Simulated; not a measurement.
**CuCl (triplet): PBE, BLYP, r2SCAN, B97M-V, PBE0, B3LYP over vertical spin and charge gaps, def2-QZVPP**

Aim: run CuCl (triplet) with these functionals over vertical spin and charge gaps, and hold them against the top wave-function level at the same points.

The runs use an electronic-structure code, Gaussian basis; def2-QZVPP, all electrons in the functionals.

The runs, in order: PBE, BLYP, r2SCAN, B97M-V, PBE0, B3LYP, at charge 0, triplet; charge 0, singlet; charge 0, quintet; charge 1, doublet; charge 1, quartet.

2 further runs of the same task are left out: 2 set aside as unsound or not needed.

**1. What is computed**

The geometry is a PBE0/def2-TZVP stationary point (not a proven minimum).

2 atoms, charge 0, spin multiplicity 3.

Atoms are counted from 1 here; the program's logs count them from 0.

Bond lengths: Cu1–Cl2 2.141 Å.

No dispersion term is added; B97M-V holds VV10 nonlocal correlation. B3LYP takes the VWN-RPA correlation.

The geometry shown and the zero of energy belong to the point charge 0, triplet. The yardstick, UCCSD(T), and other wave-function levels (R restricted, U unrestricted, valence and pair active spaces) come from earlier runs.

**2. PBE, charge 0, triplet**

in.yaml reads:

```yaml
crystal:
  periodic: [false, false, false]
  atoms:
    - {symbol: Cu, position_ang: [0.000000, 0.000000, 0.000000]}
    - {symbol: Cl, position_ang: [0.000000, 0.000000, 2.140600]}
basis:
  gaussian: {orbitals: "def2-QZVPP.json"}
magnetization: {spin_polarized: true, initial_magnetization: 2}
hamiltonian: {xc: {name: PBE}}
output: {orbitals: {seedname: orbitals}}
```

Launch:

```bash
$ dft run in.yaml --threads 2 --pin off --events-out ev --progress --plain --max-ram 23808MiB --backend cuda --devices 0, --max-vram 18GiB
```

Log:

```text
Functional definition: PBE
  name "PBE"
  cite "Perdew, Burke & Ernzerhof, Phys. Rev. Lett. 77, 3865 (1996) doi:10.1103/PhysRevLett.77.3865"
  parent pbe
  parameter kappa = 0.804
  parameter beta = 0.06672455060314922
  exchange = pbe_x(kappa = kappa, mu = beta*pi^2/3)
  correlation = pbe_c(beta = beta)
886 factors; their error is unknown
mean field evaluation 1: about -57151.4789 eV, gradient 1.4e1 eV
mean field evaluation 2: about -57137.4603 eV, gradient 6.1e1 eV
mean field evaluation 4: about -57151.5447 eV, gradient 1.7e1 eV
mean field evaluation 8: about -57152.0709 eV, gradient 1.0e1 eV
mean field evaluation 16: about -57152.5305 eV, gradient 3.6e-1 eV
mean field evaluation 32: about -57152.5341 eV, gradient 5.0e-5 eV
mean field evaluation 64: about -57152.4241 eV, gradient 1.3e-2 eV
mean field evaluation 96: about -57152.3747 eV, gradient 5.0e0 eV
mean field evaluation 128: about -57152.4362 eV, gradient 2.0e0 eV
mean field evaluation 160: about -57152.4918 eV, gradient 7.8e-1 eV
mean field -57152.53405423 eV, -2100.3168871139 hartree, gradient 4.2e-6 eV, S^2 2.002548; 18 other end points of the search recorded, 0 dependent functions left out
reference -57152.53409485 eV, -2100.3168886069 hartree; 24, 22 occupied and 146, 148 virtual orbitals, 886 factors
Total energy: -57152.53409485 eV, -2100.3168886069 hartree
```

Run time: 19 s. Hardware: 1 × H100 (card shared with other runs) with 2 threads of AMD EPYC 7R13, shared host; peak host memory 0.83 GiB.

From the report: ⟨S²⟩ of the determinant 2.003 (pure triplet: 2.00).

**3. PBE, charge 0, singlet**

Changes to in.yaml since step 2:

```diff
@@ -7,3 +7,2 @@
   gaussian: {orbitals: "def2-QZVPP.json"}
-magnetization: {spin_polarized: true, initial_magnetization: 2}
 hamiltonian: {xc: {name: PBE}}
```

The command is unchanged.

Log:

```text
Functional definition: PBE
  name "PBE"
  cite "Perdew, Burke & Ernzerhof, Phys. Rev. Lett. 77, 3865 (1996) doi:10.1103/PhysRevLett.77.3865"
  parent pbe
  parameter kappa = 0.804
  parameter beta = 0.06672455060314922
  exchange = pbe_x(kappa = kappa, mu = beta*pi^2/3)
  correlation = pbe_c(beta = beta)
886 factors; their error is unknown
mean field evaluation 1: about -57151.6213 eV, gradient 5.3e1 eV
mean field evaluation 2: about -56906.4396 eV, gradient 4.8e2 eV
mean field evaluation 4: about -57152.9633 eV, gradient 3.4e1 eV
mean field evaluation 8: about -57154.7893 eV, gradient 9.2e-2 eV
mean field evaluation 16: about -57154.7817 eV, gradient 2.7e-5 eV
mean field -57154.78171233 eV, -2100.3994870256 hartree, gradient 2.7e-5 eV, S^2 0.000000; 0 other end points of the search recorded, 0 dependent functions left out
reference -57154.78175448 eV, -2100.3994885747 hartree; 23, 23 occupied and 147, 147 virtual orbitals, 886 factors
Total energy: -57154.78175448 eV, -2100.3994885747 hartree
```

Run time: 1.7 s. Hardware: 1 × H100 (card shared with other runs) with 2 threads of AMD EPYC 7R13, shared host; peak host memory 0.78 GiB.

From charge 0, triplet: -51.8 kcal/mol.

**4. PBE, charge 0, quintet**

Changes to in.yaml since step 3:

```diff
@@ -7,2 +7,3 @@
   gaussian: {orbitals: "def2-QZVPP.json"}
+magnetization: {spin_polarized: true, initial_magnetization: 4}
 hamiltonian: {xc: {name: PBE}}
```

Same command.

Log (excerpt; [...] marks lines left out):

```text
Functional definition: PBE
  name "PBE"
  cite "Perdew, Burke & Ernzerhof, Phys. Rev. Lett. 77, 3865 (1996) doi:10.1103/PhysRevLett.77.3865"
  parent pbe
[...]
886 factors; their error is unknown
[...]
mean field -57145.74923274 eV, -2100.0675495233 hartree, gradient 6.5e-6 eV, S^2 6.002834; 14 other end points of the search recorded, 0 dependent functions left out
reference -57145.74927510 eV, -2100.0675510798 hartree; 25, 21 occupied and 145, 149 virtual orbitals, 886 factors
Total energy: -57145.74927510 eV, -2100.0675510798 hartree
```

Wall time 28 s (1 × H100 (card shared with other runs) with 2 threads of AMD EPYC 7R13, shared host); peak host memory 0.85 GiB.

From the report: ⟨S²⟩ of the determinant 6.003 (pure quintet: 6.00).

From charge 0, triplet: +156.5 kcal/mol.

**5. PBE, charge 1, doublet**

Changes to in.yaml since step 4:

```diff
@@ -7,3 +7,4 @@
   gaussian: {orbitals: "def2-QZVPP.json"}
-magnetization: {spin_polarized: true, initial_magnetization: 4}
+total_charge: 1
+magnetization: {spin_polarized: true, initial_magnetization: 1}
 hamiltonian: {xc: {name: PBE}}
```

Same command.

Log (excerpt; [...] marks lines left out):

```text
Functional definition: PBE
  name "PBE"
  cite "Perdew, Burke & Ernzerhof, Phys. Rev. Lett. 77, 3865 (1996) doi:10.1103/PhysRevLett.77.3865"
  parent pbe
[...]
886 factors; their error is unknown
[...]
mean field -57144.92450276 eV, -2100.0372412555 hartree, gradient 8.7e-6 eV, S^2 0.752654; 10 other end points of the search recorded, 0 dependent functions left out
reference -57144.92453867 eV, -2100.0372425752 hartree; 23, 22 occupied and 147, 148 virtual orbitals, 886 factors
Total energy: -57144.92453867 eV, -2100.0372425752 hartree
```

It took 11 s on 1 × H100 (card shared with other runs) with 2 threads of AMD EPYC 7R13, shared host; peak host memory 0.82 GiB.

From the report: ⟨S²⟩ of the determinant 0.753 (pure doublet: 0.75).

From charge 0, triplet: +175.5 kcal/mol.

**6. PBE, charge 1, quartet**

Changes to in.yaml since step 5:

```diff
@@ -8,3 +8,3 @@
 total_charge: 1
-magnetization: {spin_polarized: true, initial_magnetization: 1}
+magnetization: {spin_polarized: true, initial_magnetization: 3}
 hamiltonian: {xc: {name: PBE}}
```

The command is unchanged.

Log (excerpt; [...] marks lines left out):

```text
Functional definition: PBE
  name "PBE"
  cite "Perdew, Burke & Ernzerhof, Phys. Rev. Lett. 77, 3865 (1996) doi:10.1103/PhysRevLett.77.3865"
  parent pbe
[...]
886 factors; their error is unknown
[...]
mean field -57141.16549642 eV, -2099.8991003202 hartree, gradient 3.7e-6 eV, S^2 3.753445; 8 other end points of the search recorded, 0 dependent functions left out
reference -57141.16554273 eV, -2099.8991020221 hartree; 24, 21 occupied and 146, 149 virtual orbitals, 886 factors
Total energy: -57141.16554273 eV, -2099.8991020221 hartree
```

Wall time 21 s (1 × H100 (card shared with other runs) with 2 threads of AMD EPYC 7R13, shared host); peak host memory 0.84 GiB.

From the report: ⟨S²⟩ of the determinant 3.753 (pure quartet: 3.75).

From charge 0, triplet: +262.2 kcal/mol.

**7. BLYP, charge 0, triplet**

in.yaml reads:

```yaml
crystal:
  periodic: [false, false, false]
  atoms:
    - {symbol: Cu, position_ang: [0.000000, 0.000000, 0.000000]}
    - {symbol: Cl, position_ang: [0.000000, 0.000000, 2.140600]}
basis:
  gaussian: {orbitals: "def2-QZVPP.json"}
magnetization: {spin_polarized: true, initial_magnetization: 2}
hamiltonian: {xc: {name: BLYP}}
```

The command is unchanged.

Log (excerpt; [...] marks lines left out):

```text
Functional definition: BLYP
  name "BLYP"
  cite "Becke, Phys. Rev. A 38, 3098 (1988) doi:10.1103/PhysRevA.38.3098"
  cite "Lee, Yang & Parr, Phys. Rev. B 37, 785 (1988) doi:10.1103/PhysRevB.37.785"
[...]
886 factors; their error is unknown
[...]
mean field -57167.01804941 eV, -2100.8491641193 hartree, gradient 2.7e-6 eV, S^2 2.002219; 15 other end points of the search recorded, 0 dependent functions left out
reference -57167.01829924 eV, -2100.8491733004 hartree; 24, 22 occupied and 146, 148 virtual orbitals, 886 factors
Total energy: -57167.01829924 eV, -2100.8491733004 hartree
```

Run time: 8.5 s. Hardware: 1 × H100 (card shared with other runs) with 2 threads of AMD EPYC 7R13, shared host; peak host memory 0.83 GiB.

From the report: ⟨S²⟩ of the determinant 2.002 (pure triplet: 2.00).

**8. BLYP, charge 0, singlet**

Changes to in.yaml since step 7:

```diff
@@ -7,3 +7,2 @@
   gaussian: {orbitals: "def2-QZVPP.json"}
-magnetization: {spin_polarized: true, initial_magnetization: 2}
 hamiltonian: {xc: {name: BLYP}}
```

Launched as before.

Log:

```text
Functional definition: BLYP
  name "BLYP"
  cite "Becke, Phys. Rev. A 38, 3098 (1988) doi:10.1103/PhysRevA.38.3098"
  cite "Lee, Yang & Parr, Phys. Rev. B 37, 785 (1988) doi:10.1103/PhysRevB.37.785"
  parameter beta = 0.0042
  parameter a = 0.04918
  parameter b = 0.132
  parameter c = 0.2533
  parameter d = 0.349
  exchange = b88_x(beta = beta)
  correlation = lyp_c(a = a, b = b, c = c, d = d)
886 factors; their error is unknown
mean field evaluation 1: about -57166.0969 eV, gradient 5.2e1 eV
mean field evaluation 2: about -56929.4057 eV, gradient 4.7e2 eV
mean field evaluation 4: about -57167.4078 eV, gradient 3.4e1 eV
mean field evaluation 8: about -57169.2560 eV, gradient 5.9e-2 eV
mean field -57169.24787557 eV, -2100.9311087191 hartree, gradient 8.8e-5 eV, S^2 0.000000; 0 other end points of the search recorded, 0 dependent functions left out
reference -57169.24813975 eV, -2100.9311184277 hartree; 23, 23 occupied and 147, 147 virtual orbitals, 886 factors
Total energy: -57169.24813975 eV, -2100.9311184277 hartree
```

It took 2 s on 1 × H100 (card shared with other runs) with 2 threads of AMD EPYC 7R13, shared host; peak host memory 0.78 GiB.

From charge 0, triplet: -51.4 kcal/mol.

**9. BLYP, charge 0, quintet**

Changes to in.yaml since step 8:

```diff
@@ -7,2 +7,3 @@
   gaussian: {orbitals: "def2-QZVPP.json"}
+magnetization: {spin_polarized: true, initial_magnetization: 4}
 hamiltonian: {xc: {name: BLYP}}
```

Launched as before.

Log (excerpt; [...] marks lines left out):

```text
Functional definition: BLYP
  name "BLYP"
  cite "Becke, Phys. Rev. A 38, 3098 (1988) doi:10.1103/PhysRevA.38.3098"
  cite "Lee, Yang & Parr, Phys. Rev. B 37, 785 (1988) doi:10.1103/PhysRevB.37.785"
[...]
886 factors; their error is unknown
[...]
mean field -57160.11051812 eV, -2100.5953170265 hartree, gradient 2.3e-6 eV, S^2 6.002445; 15 other end points of the search recorded, 0 dependent functions left out
reference -57160.11076700 eV, -2100.5953261725 hartree; 25, 21 occupied and 145, 149 virtual orbitals, 886 factors
Total energy: -57160.11076700 eV, -2100.5953261725 hartree
```

Run time: 49 s. Hardware: 1 × H100 (card shared with other runs) with 2 threads of AMD EPYC 7R13, shared host; peak host memory 0.85 GiB.

From the report: ⟨S²⟩ of the determinant 6.002 (pure quintet: 6.00).

From charge 0, triplet: +159.3 kcal/mol.

**10. BLYP, charge 1, doublet**

Changes to in.yaml since step 9:

```diff
@@ -7,3 +7,4 @@
   gaussian: {orbitals: "def2-QZVPP.json"}
-magnetization: {spin_polarized: true, initial_magnetization: 4}
+total_charge: 1
+magnetization: {spin_polarized: true, initial_magnetization: 1}
 hamiltonian: {xc: {name: BLYP}}
```

Launched as before.

Log (excerpt; [...] marks lines left out):

```text
Functional definition: BLYP
  name "BLYP"
  cite "Becke, Phys. Rev. A 38, 3098 (1988) doi:10.1103/PhysRevA.38.3098"
  cite "Lee, Yang & Parr, Phys. Rev. B 37, 785 (1988) doi:10.1103/PhysRevB.37.785"
[...]
886 factors; their error is unknown
[...]
mean field -57159.45110373 eV, -2100.5710839944 hartree, gradient 4.3e-6 eV, S^2 0.752491; 12 other end points of the search recorded, 0 dependent functions left out
reference -57159.45136929 eV, -2100.5710937537 hartree; 23, 22 occupied and 147, 148 virtual orbitals, 886 factors
Total energy: -57159.45136929 eV, -2100.5710937537 hartree
```

Wall time 10 s (1 × H100 (card shared with other runs) with 2 threads of AMD EPYC 7R13, shared host); peak host memory 0.81 GiB.

From the report: ⟨S²⟩ of the determinant 0.752 (pure doublet: 0.75).

From charge 0, triplet: +174.5 kcal/mol.

**11. BLYP, charge 1, quartet**

Changes to in.yaml since step 10:

```diff
@@ -8,3 +8,3 @@
 total_charge: 1
-magnetization: {spin_polarized: true, initial_magnetization: 1}
+magnetization: {spin_polarized: true, initial_magnetization: 3}
 hamiltonian: {xc: {name: BLYP}}
```

Same command.

Log (excerpt; [...] marks lines left out):

```text
Functional definition: BLYP
  name "BLYP"
  cite "Becke, Phys. Rev. A 38, 3098 (1988) doi:10.1103/PhysRevA.38.3098"
  cite "Lee, Yang & Parr, Phys. Rev. B 37, 785 (1988) doi:10.1103/PhysRevB.37.785"
[...]
886 factors; their error is unknown
[...]
mean field -57155.76764602 eV, -2100.4357194205 hartree, gradient 9.5e-6 eV, S^2 3.753389; 8 other end points of the search recorded, 0 dependent functions left out
reference -57155.76791730 eV, -2100.4357293898 hartree; 24, 21 occupied and 146, 149 virtual orbitals, 886 factors
Total energy: -57155.76791730 eV, -2100.4357293898 hartree
```

Wall time 20 s (1 × H100 (card shared with other runs) with 2 threads of AMD EPYC 7R13, shared host); peak host memory 0.84 GiB.

From the report: ⟨S²⟩ of the determinant 3.753 (pure quartet: 3.75).

From charge 0, triplet: +259.4 kcal/mol.

**12. r2SCAN, charge 0, triplet**

in.yaml reads:

```yaml
crystal:
  periodic: [false, false, false]
  atoms:
    - {symbol: Cu, position_ang: [0.000000, 0.000000, 0.000000]}
    - {symbol: Cl, position_ang: [0.000000, 0.000000, 2.140600]}
basis:
  gaussian: {orbitals: "def2-QZVPP.json"}
magnetization: {spin_polarized: true, initial_magnetization: 2}
hamiltonian: {xc: {name: r2SCAN}}
```

Launched as before.

Log (excerpt; [...] marks lines left out):

```text
Functional definition: r2SCAN
  name "r2SCAN"
  cite "Furness, Kaplan, Ning, Perdew & Sun, J. Phys. Chem. Lett. 11, 8208 (2020) doi:10.1021/acs.jpclett.0c02405"
  cite "Furness, Kaplan, Ning, Perdew & Sun, J. Phys. Chem. Lett. 11, 9248 (2020) doi:10.1021/acs.jpclett.0c03077"
  parent r2scan
[...]
886 factors; their error is unknown
[...]
mean field -57163.09754455 eV, -2100.7050882232 hartree, gradient 7.6e-6 eV, S^2 2.004773; 17 other end points of the search recorded, 0 dependent functions left out
reference -57163.09756428 eV, -2100.7050889480 hartree; 24, 22 occupied and 146, 148 virtual orbitals, 886 factors
Total energy: -57163.09756428 eV, -2100.7050889480 hartree
```

Run time: 20 s. Hardware: 1 × H100 (card shared with other runs) with 2 threads of AMD EPYC 7R13, shared host; peak host memory 0.88 GiB.

From the report: ⟨S²⟩ of the determinant 2.005 (pure triplet: 2.00).

**13. r2SCAN, charge 0, singlet**

Changes to in.yaml since step 12:

```diff
@@ -7,3 +7,2 @@
   gaussian: {orbitals: "def2-QZVPP.json"}
-magnetization: {spin_polarized: true, initial_magnetization: 2}
 hamiltonian: {xc: {name: r2SCAN}}
```

The command is unchanged.

Log:

```text
Functional definition: r2SCAN
  name "r2SCAN"
  cite "Furness, Kaplan, Ning, Perdew & Sun, J. Phys. Chem. Lett. 11, 8208 (2020) doi:10.1021/acs.jpclett.0c02405"
  cite "Furness, Kaplan, Ning, Perdew & Sun, J. Phys. Chem. Lett. 11, 9248 (2020) doi:10.1021/acs.jpclett.0c03077"
  parent r2scan
  parameter k0 = 0.174
  parameter k1 = 0.065
  parameter a1 = 4.9479
  exchange = r2scan_x(k0 = k0, k1 = k1, a1 = a1)
  correlation = r2scan_c
886 factors; their error is unknown
mean field evaluation 1: about -57161.6940 eV, gradient 5.8e1 eV
mean field evaluation 2: about -56892.1869 eV, gradient 5.0e2 eV
mean field evaluation 4: about -57163.6480 eV, gradient 3.0e1 eV
mean field evaluation 8: about -57165.1380 eV, gradient 1.7e-1 eV
mean field evaluation 16: about -57165.1309 eV, gradient 3.3e-5 eV
mean field -57165.13091356 eV, -2100.7798131561 hartree, gradient 3.3e-5 eV, S^2 0.000000; 0 other end points of the search recorded, 0 dependent functions left out
reference -57165.13092815 eV, -2100.7798136920 hartree; 23, 23 occupied and 147, 147 virtual orbitals, 886 factors
Total energy: -57165.13092815 eV, -2100.7798136920 hartree
```

Run time: 2 s. Hardware: 1 × H100 (card shared with other runs) with 2 threads of AMD EPYC 7R13, shared host; peak host memory 0.8 GiB.

From charge 0, triplet: -46.9 kcal/mol.

**14. r2SCAN, charge 0, quintet**

Changes to in.yaml since step 13:

```diff
@@ -7,2 +7,3 @@
   gaussian: {orbitals: "def2-QZVPP.json"}
+magnetization: {spin_polarized: true, initial_magnetization: 4}
 hamiltonian: {xc: {name: r2SCAN}}
```

Launched as before.

Log (excerpt; [...] marks lines left out):

```text
Functional definition: r2SCAN
  name "r2SCAN"
  cite "Furness, Kaplan, Ning, Perdew & Sun, J. Phys. Chem. Lett. 11, 8208 (2020) doi:10.1021/acs.jpclett.0c02405"
  cite "Furness, Kaplan, Ning, Perdew & Sun, J. Phys. Chem. Lett. 11, 9248 (2020) doi:10.1021/acs.jpclett.0c03077"
  parent r2scan
[...]
886 factors; their error is unknown
[...]
mean field -57156.45530829 eV, -2100.4609905426 hartree, gradient 2.7e-6 eV, S^2 6.007115; 12 other end points of the search recorded, 0 dependent functions left out
reference -57156.45533300 eV, -2100.4609914507 hartree; 25, 21 occupied and 145, 149 virtual orbitals, 886 factors
Total energy: -57156.45533300 eV, -2100.4609914507 hartree
```

It took 36 s on 1 × H100 (card shared with other runs) with 2 threads of AMD EPYC 7R13, shared host; peak host memory 0.86 GiB.

From the report: ⟨S²⟩ of the determinant 6.007 (pure quintet: 6.00).

From charge 0, triplet: +153.2 kcal/mol.

**15. r2SCAN, charge 1, doublet**

Changes to in.yaml since step 14:

```diff
@@ -7,3 +7,4 @@
   gaussian: {orbitals: "def2-QZVPP.json"}
-magnetization: {spin_polarized: true, initial_magnetization: 4}
+total_charge: 1
+magnetization: {spin_polarized: true, initial_magnetization: 1}
 hamiltonian: {xc: {name: r2SCAN}}
```

Same command.

Log (excerpt; [...] marks lines left out):

```text
Functional definition: r2SCAN
  name "r2SCAN"
  cite "Furness, Kaplan, Ning, Perdew & Sun, J. Phys. Chem. Lett. 11, 8208 (2020) doi:10.1021/acs.jpclett.0c02405"
  cite "Furness, Kaplan, Ning, Perdew & Sun, J. Phys. Chem. Lett. 11, 9248 (2020) doi:10.1021/acs.jpclett.0c03077"
  parent r2scan
[...]
886 factors; their error is unknown
[...]
mean field -57155.31018599 eV, -2100.4189080743 hartree, gradient 1.0e-5 eV, S^2 0.755576; 11 other end points of the search recorded, 0 dependent functions left out
reference -57155.31019830 eV, -2100.4189085269 hartree; 23, 22 occupied and 147, 148 virtual orbitals, 886 factors
Total energy: -57155.31019830 eV, -2100.4189085269 hartree
```

Run time: 11 s. Hardware: 1 × H100 (card shared with other runs) with 2 threads of AMD EPYC 7R13, shared host; peak host memory 0.85 GiB.

From the report: ⟨S²⟩ of the determinant 0.756 (pure doublet: 0.75).

From charge 0, triplet: +179.6 kcal/mol.

**16. r2SCAN, charge 1, quartet**

Changes to in.yaml since step 15:

```diff
@@ -8,3 +8,3 @@
 total_charge: 1
-magnetization: {spin_polarized: true, initial_magnetization: 1}
+magnetization: {spin_polarized: true, initial_magnetization: 3}
 hamiltonian: {xc: {name: r2SCAN}}
```

Same command.

Log (excerpt; [...] marks lines left out):

```text
Functional definition: r2SCAN
  name "r2SCAN"
  cite "Furness, Kaplan, Ning, Perdew & Sun, J. Phys. Chem. Lett. 11, 8208 (2020) doi:10.1021/acs.jpclett.0c02405"
  cite "Furness, Kaplan, Ning, Perdew & Sun, J. Phys. Chem. Lett. 11, 9248 (2020) doi:10.1021/acs.jpclett.0c03077"
  parent r2scan
[...]
886 factors; their error is unknown
[...]
mean field -57151.69877591 eV, -2100.2861912018 hartree, gradient 1.4e-6 eV, S^2 3.757865; 18 other end points of the search recorded, 0 dependent functions left out
reference -57151.69879327 eV, -2100.2861918400 hartree; 24, 21 occupied and 146, 149 virtual orbitals, 886 factors
Total energy: -57151.69879327 eV, -2100.2861918400 hartree
```

It took 57 s on 1 × H100 (card shared with other runs) with 2 threads of AMD EPYC 7R13, shared host; peak host memory 0.87 GiB.

From the report: ⟨S²⟩ of the determinant 3.758 (pure quartet: 3.75).

From charge 0, triplet: +262.9 kcal/mol.

**17. B97M-V, charge 0, triplet**

in.yaml reads:

```yaml
crystal:
  periodic: [false, false, false]
  atoms:
    - {symbol: Cu, position_ang: [0.000000, 0.000000, 0.000000]}
    - {symbol: Cl, position_ang: [0.000000, 0.000000, 2.140600]}
basis:
  gaussian: {orbitals: "def2-QZVPP.json"}
magnetization: {spin_polarized: true, initial_magnetization: 2}
hamiltonian: {xc: {name: B97M-V}}
```

The command is unchanged.

Log (excerpt; [...] marks lines left out):

```text
Functional definition: B97M-V
  name "B97M-V"
  cite "Mardirossian & Head-Gordon, J. Chem. Phys. 142, 074111 (2015) doi:10.1063/1.4907719"
  cite "Becke, J. Chem. Phys. 107, 8554 (1997) doi:10.1063/1.475007"
  cite "Vydrov & Van Voorhis, J. Chem. Phys. 133, 244103 (2010) doi:10.1063/1.3521275"
  # Of w^i u^j: cxij and so on, Table III.
[...]
  gx(w, u) = cx00 + cx01*u + cx02*u^2 + (cx10 + cx11*u)*w
  gss(w, u) = css00 + css02*u^2 + css10*w + (css32*w^3 + css42*w^4)*u^2
  gos(w, u) = cos00 + cos01*u + cos03*u^3 + cos10*w + cos32*w^3*u^2
[...]
      + integral(e_c_pw_mod_opposite_spin*gos(b97_w_opposite, b97_u_opposite)) + vv10(b, c)
886 factors; their error is unknown
[...]
mean field -57151.60564937 eV, -2100.2827688648 hartree, gradient 8.8e-6 eV, S^2 2.002624; 18 other end points of the search recorded, 0 dependent functions left out
reference -57151.60570709 eV, -2100.2827709858 hartree; 24, 22 occupied and 146, 148 virtual orbitals, 886 factors
Total energy: -57151.60570709 eV, -2100.2827709858 hartree
```

It took 9.5 s on 1 × H100 (card shared with other runs) with 2 threads of AMD EPYC 7R13, shared host; peak host memory 0.93 GiB.

From the report: ⟨S²⟩ of the determinant 2.003 (pure triplet: 2.00).

[end of part 1 of 2]
